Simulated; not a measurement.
# ThH3 (I4/mmm): from the first guess to the electronic structure, part 2 of 3

What volume does ThH3 (I4/mmm) take, and is it a metal or an insulator at this level? The pressure is brought towards zero step by step, and the electronic structure follows.

DFT LDA, scalar-relativistic, plane waves, PAW.

## (5) Stepping to 9.972 Å³/atom, shape and atoms relaxed (LDA, 8×8×8 mesh)

File input.yaml:

```yaml
crystal:
  lattice:
    - [-1.7399870078, 1.7399870078, 3.2937905449]
    - [1.7399870078, -1.7399870078, 3.2937905449]
    - [1.7399870078, 1.7399870078, -3.2937905449]
  atoms:
    - { symbol: H, position: [0.75, 0.25, 0.5] }
    - { symbol: H, position: [0.25, 0.75, 0.5] }
    - { symbol: H, position: [0.5, 0.5, 0.0] }
    - { symbol: Th, position: [0.0, 0.0, 0.0] }
basis:
  ecutwfc: 420
  ecutrho_ratio: 4
kpoints:
  mp_grid: { grid: [8, 8, 8] }
hamiltonian:
  xc: lda
scf:
  occupations: { method: gaussian, width: 0.05 }
output:
  forces: true
  stress: true
  eigenvalues: true
relax:
  f_tol: 0.04
  max_steps: 40
  cell: { stress_tol: 0.4, fix: [volume] }
```

Launch:

```bash
dft run input.yaml --threads 4 --pin off --max-ram 4096MiB --backend cpu --events-out ev --progress --plain --runs-dir out
```

The program printed:

```text
Warning: RAYON_NUM_THREADS=4 ignored (pool sized by the plan → 4); use --threads N
Engine: dft, x86_64-unknown-linux-gnu
Pseudopotentials: kind: paw
Pseudopotential: H, paw, valence charge 1, recommended cutoff 420 eV (normal), H.paw
Pseudopotential: Th, paw, valence charge 12, recommended cutoff 420 eV (normal), Th.paw
Functional definition: SPW92
  exchange = slater_x
  correlation = pw_c
Crystal: 4 atoms, lattice volume = 39.889 Å³
Basis set: ecut = 420 eV, 763 PW (Γ)
Bands: 12, of which v1, the nominal top of the filled ones, is band 8 counted from 1 (7 counted from 0)
Symmetry: 16 space group operations
Space group: I4/mmm (ITA 139), of the structure as read, at distance tolerance 3.4e-5 Å
k-points: 59 of 512
Non-local potential: H, projectors of the file, l = 0: 2, l = 1: 1
Non-local potential: Th, projectors of the file, l = 0: 3, l = 1: 2, l = 2: 2, l = 3: 3
PAW form: soft (Blöchl's): semilocal exchange-correlation on the pseudo side does not see the compensation charge
PAW frozen core: Th, regenerated for the run's functional, and the local potential with it (the file was generated under x = pbe(κ = 0.804, μ = 0.2195149727645171), c = pbe(β = 0.06672455060314922))
PAW one-centre angular grid: H, 110 points (default); XC on 64 Gauss nodes
PAW one-centre angular grid: Th, 590 points (default); XC on 64 Gauss nodes
Initial density: superposition of atomic densities (neutral atoms: chi_scale 0, normalization atom), corrected by the library's trained network
Initial wavefunctions: pseudopotential atomic-orbital guess
Functional: x = slater, c = lda
SCF iter   1: F=—  HF=-12921.263878 eV  |F-HF|=—  |Δ(HF+E_count)|=         —  Δρ=1.35e-2  dr2=5.90e-2  ethr=1.77e-3  ⟨swp⟩=4.1  Hψ=3469  notcnv=0
preconditioner: auto → Kerker (q_TF=auto, 2.318 Å⁻¹)  [metal: Δε(μ)=0.028 eV  Ē_g=11.967 eV  σ=0.050 eV  W_gap=0.30  n_scr=10 (ndim 8)  ℏωp=21.2 eV  f_vac=0.000  D(μ)=1.50/eV (n_scr^D=14)]
SCF iter   2: F=—  HF=-12921.248430 eV  |F-HF|=—  |Δ(HF+E_count)|=   1.54e-2  Δρ=6.74e-3  dr2=1.53e-2  ethr=3.93e-4  ⟨swp⟩=2.0  Hψ=1413  notcnv=0  defer=21
SCF iter   3: F=—  HF=-12921.243456 eV  |F-HF|=—  |Δ(HF+E_count)|=   4.97e-3  Δρ=7.79e-4  dr2=1.89e-4  ethr=1.02e-4  ⟨swp⟩=2.0  Hψ=1118  notcnv=0  defer=21
SCF iter   4: F=—  HF=-12921.243435 eV  |F-HF|=—  |Δ(HF+E_count)|=   2.15e-5  Δρ=1.27e-4  dr2=6.22e-6  ethr=1.26e-6  ⟨swp⟩=2.4  Hψ=1131  notcnv=0  defer=21
SCF iter   5: F=—  HF=-12921.243435 eV  |F-HF|=—  |Δ(HF+E_count)|=   5.28e-7  Δρ=2.13e-5  dr2=1.35e-7  ethr=4.15e-8  ⟨swp⟩=2.7  Hψ=1064  notcnv=0  defer=20
SCF iter   6: F=-12921.243435 eV  HF=-12921.243435 eV  |F-HF|=5.29e-10  |Δ(HF+E_count)|=   1.09e-8  Δρ=3.82e-6  dr2=5.61e-9  ethr=6.67e-10  ⟨swp⟩=6.6  Hψ=3268  notcnv=0
SCF 1 converged in 6 iterations: F = -12921.243435 eV  dr2 = 5.61e-9
relax step   1: F+E_penalty+E_count = -12921.24343524 eV  Δ(F+E_penalty+E_count) = +0.000e0 eV  max|allowed force component| = 1.355e-19 eV/Å  Δτ_max = 0.0000 Å  P = -3.010 GPa  Ω = 39.889 Å³  fix = [volume]  reactions: volume -3.010 GPa  (6 SCF iters, dr2 threshold 1.00e-7 eV, accepted)
[... 10 lines left out ...]
relax step   2: F+E_penalty+E_count = -12921.24342314 eV  Δ(F+E_penalty+E_count) = +1.210e-5 eV  max|allowed force component| = 1.762e-19 eV/Å  Δτ_max = 0.0000 Å  P = -3.065 GPa  Ω = 39.889 Å³  energy of the carried Pulay correction = +8.186e-6 eV  fix = [volume]  (4 SCF iters, dr2 threshold 4.00e-7 eV, rejected (line search))
[... 8 lines left out ...]
relax step   3: F+E_penalty+E_count = -12921.24407463 eV  Δ(F+E_penalty+E_count) = -6.394e-4 eV  max|allowed force component| = 1.491e-19 eV/Å  Δτ_max = 0.0000 Å  P = -3.042 GPa  Ω = 39.889 Å³  energy of the carried Pulay correction = +4.064e-6 eV  fix = [volume]  reactions: volume -3.042 GPa  (5 SCF iters, accepted)
[... 7 lines left out ...]
relax step   4: F+E_penalty+E_count = -12921.24407579 eV  Δ(F+E_penalty+E_count) = -1.157e-6 eV  max|allowed force component| = 1.897e-19 eV/Å  Δτ_max = 0.0000 Å  P = -3.041 GPa  Ω = 39.889 Å³  fix = [volume]  reactions: volume -3.041 GPa  stress off target by 5.71e-3 GPa on what of the cell is left free  SCF on the basis re-selected at this cell (its energy is not comparable with the rows above)  (3 SCF iters)
basis re-selected at this cell: Δ(F+E_penalty+E_count) = -1.157e-6 eV, ΔP = +0.000 GPa vs the last step (what re-selecting the basis moved, of the pressure what is left beyond the Pulay correction that the steps carried, after the strain that the cell walked since its last selection, with what the two solves' SCF thresholds leave and, on support functions, any second-order correction that the steps lacked; it is no measure of the basis error at this ecutwfc). This SCF's stress stands 5.71e-3 GPa from its target on what of the cell is left free (relax.cell.stress_tol is 4.00e-1 GPa) and its largest allowed force component is 1.90e-19 eV/Å (relax.f_tol is 4.00e-2 eV/Å): within both
SCF converged after 3 iterations
Free energy (F): -12921.244076 eV
Harris-Foulkes:  -12921.244076 eV  (|F-HF|=1.64e-11)
Internal energy: -12921.242446 eV  (E = F + TS)
E sigma→0 (E₀):  -12921.243261 eV
Entropy (-TS):   -0.001630 eV (-0.407 meV/atom)
Fermi energy:    13.654388 eV
--- Per-component energies (eV) ---
  E_band       = -13.721408
  E_kinetic    = 267.736537
  E_local      = -347.884211  (includes V_loc(G=0)·N_el)
  E_nonlocal   = 165.689152
  E_hartree    = 83.474655
  E_xc         = -414.300938
  E_vxc        = -215.484874  (∫ρ·V_xc dr)
  E_paw        = -11691.598809  (= ΣΔE_a)
  E_vpaw       = -50.723925  (= ΣTr[D̂ρ^β])
  E_aug_tail   = -0.003407  (compensation charges beyond the density's cutoff)
  E_ewald      = -984.596303
  E_core_change = 0.240879  (= ΣΔE_core)
  E_smearing   = -0.001630  (= −TS)
  E_closure    = -0.000000  (closes the sum)
  Σ components = -12921.244076   (vs F -12921.244076, Δ=0.00e0)
--- Forces (eV/Å), atoms counted from 1 ---
  atom   1  H      0.00000000     0.00000000     0.00000000
  atom   2  H     -0.00000000     0.00000000     0.00000000
  atom   3  H     -0.00000000     0.00000000    -0.00000000
  atom   4  Th     0.00000000     0.00000000     0.00000000
  max |Σ_I F_I| component: 2.17e-19 eV/Å
--- Stress (GPa, compression-positive) ---
       -3.038226       0.000000       0.000000
        0.000000      -3.038226      -0.000000
       -0.000000      -0.000000      -3.046785
  P = ⅓ Tr σ = -3.0411 GPa (-30.411 kbar)
--- Band table (eV; the first three rows and the last of 59) ---
  k-point 0: bands = ["-26.4046", "-3.9232", "-3.4517", "-3.4517", "4.3566", "10.2883", "10.6639", "12.3497", "14.1710", "14.8524", "14.8524", "15.0905"]
  k-point 1: bands = ["-26.3693", "-3.9337", "-3.8603", "-3.6711", "5.1941", "9.5564", "10.8125", "12.9577", "13.5679", "14.3895", "15.2468", "15.4138"]
  k-point 2: bands = ["-26.2838", "-4.5828", "-4.1585", "-3.9640", "6.8924", "8.3647", "10.1071", "13.3161", "14.2608", "14.2832", "15.6024", "15.6877"]
  k-point 58: bands = ["-26.3410", "-5.2471", "-3.6418", "-3.6418", "6.9959", "8.5660", "9.8566", "15.1552", "15.3122", "15.3122", "15.4503", "15.4503"]
--- Relaxed structure (3 steps of the walk, 2 accepted, 1 SCFs on fresh bases) ---
  F+E_penalty+E_count = -12921.24407579 eV   max|allowed force component| = 1.897e-19 eV/Å   (the final SCF, on the basis selected at the relaxed cell)
  cell:  # Å, volume = 39.8885 Å³
    - [-1.7446256299130325, 1.7446256299130325, 3.276298725556646]
    - [1.7446256299130325, -1.7446256299130325, 3.276298725556646]
    - [1.7446256299130325, 1.7446256299130325, -3.276298725556646]
  atoms:
    - { symbol: H, position: [0.75, 0.24999999999999997, 0.5] }
    - { symbol: H, position: [0.24999999999999997, 0.75, 0.5] }
    - { symbol: H, position: [0.49999999999999994, 0.49999999999999994, 1.552061158232923e-35] }
    - { symbol: Th, position: [8.64737933276163e-37, -5.528778017700095e-38, 8.0945015309937e-37] }
```

Wall time 4.7 s (4 threads of an x86-64 CPU, shared host); peak memory 0.42 GiB.

Relaxation path:

```
step  energy from step 1 (meV/atom)  largest force component (eV/Å)  pressure (GPa)  volume (Å³/atom)
   1                            0.0                           0.000           -3.01             9.972
   2                            0.0                           0.000           -3.07             9.972
   3                           -0.2                           0.000           -3.04             9.972
   4                           -0.2                           0.000           -3.04             9.972
```

Step 1 is the start. Step 2 was tried and not accepted. Step 4 repeats the geometry before it on a plane-wave basis chosen anew for the final cell, which leaves the energy as it was. The run keeps the 16 symmetry operations that it found, so it can't reach a distortion that breaks them.

Result: volume 9.972 Å³/atom, pressure -3.04 GPa, metallic.

## (6) Volume 9.699 Å³/atom, shape and atoms relaxed (LDA, 8×8×8 mesh)

Changes to input.yaml since step 5:

```diff
@@ -2,5 +2,5 @@
   lattice:
-    - [-1.7399870078, 1.7399870078, 3.2937905449]
-    - [1.7399870078, -1.7399870078, 3.2937905449]
-    - [1.7399870078, 1.7399870078, -3.2937905449]
+    - [-1.7285215648, 1.7285215648, 3.2460562902]
+    - [1.7285215648, -1.7285215648, 3.2460562902]
+    - [1.7285215648, 1.7285215648, -3.2460562902]
   atoms:
@@ -24,4 +24,4 @@
 relax:
-  f_tol: 0.04
+  f_tol: 0.01
   max_steps: 40
-  cell: { stress_tol: 0.4, fix: [volume] }
+  cell: { stress_tol: 0.1, fix: [volume] }
```

Launch:

```bash
dft run input.yaml --threads 4 --pin off --max-ram 4096MiB --backend cpu --events-out ev --progress --plain --runs-dir out
```

The program printed, cut to the lines that bear on the results:

```text
Warning: RAYON_NUM_THREADS=4 ignored (pool sized by the plan → 4); use --threads N
[...]
[... 4 set-up lines as earlier in the session ...]
[...]
Crystal: 4 atoms, lattice volume = 38.794 Å³
Basis set: ecut = 420 eV, 763 PW (Γ)
[...]
  cell:  # Å, volume = 38.7941 Å³
    - [-1.7285215648, 1.7285215648, 3.2460562902]
    - [1.7285215648, -1.7285215648, 3.2460562902]
    - [1.7285215648, 1.7285215648, -3.2460562902]
  atoms:
    - { symbol: H, position: [0.75, 0.2500000000000001, 0.5] }
    - { symbol: H, position: [0.2500000000000001, 0.75, 0.5] }
    - { symbol: H, position: [0.5000000000000001, 0.5000000000000001, 0.0] }
    - { symbol: Th, position: [0.0, 0.0, 0.0] }
```

Wall time 2.4 s (4 threads of an x86-64 CPU, shared host); peak memory 0.4 GiB.

The steps of the relaxation:

```
step  energy from step 1 (meV/atom)  largest force component (eV/Å)  pressure (GPa)  volume (Å³/atom)
   1                            0.0                           0.000           -0.05             9.699
   2                            0.0                           0.000           -0.05             9.699
```

Step 1 is the start. Step 2 repeats the geometry before it on a plane-wave basis chosen anew for the final cell, which leaves the energy as it was.

In short: volume 9.699 Å³/atom, pressure -0.05 GPa, a metal on this mesh.

## (7) The same volume on a finer mesh, shape and atoms relaxed

Changes to input.yaml since step 6:

```diff
@@ -14,3 +14,3 @@
 kpoints:
-  mp_grid: { grid: [8, 8, 8] }
+  mp_grid: { grid: [12, 12, 12] }
 hamiltonian:
```

Launch:

```bash
dft run input.yaml --threads 4 --pin off --max-ram 4096MiB --backend cpu --events-out ev --progress --plain --runs-dir out
```

The program printed, cut to the lines that bear on the results:

```text
Warning: RAYON_NUM_THREADS=4 ignored (pool sized by the plan → 4); use --threads N
[...]
[... 4 set-up lines as earlier in the session ...]
[...]
Crystal: 4 atoms, lattice volume = 38.794 Å³
Basis set: ecut = 420 eV, 763 PW (Γ)
[...]
  cell:  # Å, volume = 38.7941 Å³
    - [-1.7306220199520683, 1.7306220199520683, 3.238181597795046]
    - [1.7306220199520683, -1.7306220199520683, 3.238181597795046]
    - [1.7306220199520683, 1.7306220199520683, -3.238181597795046]
  atoms:
    - { symbol: H, position: [0.75, 0.25000000000000006, 0.5] }
    - { symbol: H, position: [0.25000000000000006, 0.75, 0.5] }
    - { symbol: H, position: [0.5, 0.5, -4.0585058231857934e-36] }
    - { symbol: Th, position: [-3.1282652897709138e-37, 4.76040370181316e-38, -2.6522249195874897e-37] }
```

Wall time 7.6 s (4 threads of an x86-64 CPU, shared host); peak memory 0.45 GiB.

Relaxation path:

```
step  energy from step 1 (meV/atom)  largest force component (eV/Å)  pressure (GPa)  volume (Å³/atom)
   1                            0.0                           0.000            0.03             9.699
   2                            0.0                           0.000           -0.02             9.699
   3                            0.0                           0.000            0.00             9.699
   4                            0.0                           0.000            0.00             9.699
```

Step 1 is the start. Step 2 was tried and not accepted. Step 4 repeats the geometry before it on a plane-wave basis chosen anew for the final cell, which leaves the energy as it was.

Result: volume 9.699 Å³/atom, pressure 0.00 GPa, metallic.

## (8) The way to zero pressure

```
step  level      mesh       relaxed  volume (Å³/atom)  pressure (GPa)
   2    LDA     8×8×8       nothing            11.049          -11.67
   3    LDA     8×8×8  shape, atoms            11.049          -11.61
   4    LDA     8×8×8  shape, atoms            10.497           -7.74
   5    LDA     8×8×8  shape, atoms             9.972           -3.04
   6    LDA     8×8×8  shape, atoms             9.699           -0.05
   7    LDA  12×12×12  shape, atoms             9.699            0.00
```

How the cell compares, before and after:

| cell as typed | before | after | change |
| --- | --- | --- | --- |
| a (Å) | 4.243 | 4.059 | -4.3 % |
| b (Å) | 4.243 | 4.059 | -4.3 % |
| c (Å) | 4.243 | 4.059 | -4.3 % |
| α (°) | 129.63 | 129.53 | -0.11° |
| β (°) | 129.63 | 129.53 | -0.11° |
| γ (°) | 74.00 | 74.17 | +0.17° |
| volume (Å³/atom) | 11.049 | 9.699 | -12.2 % |
| shortest distance (Å) | 2.476 | 2.370 | -4.3 % |
| space group | I4/mmm | I4/mmm | same |

(Part 2 of 3 ends here.)
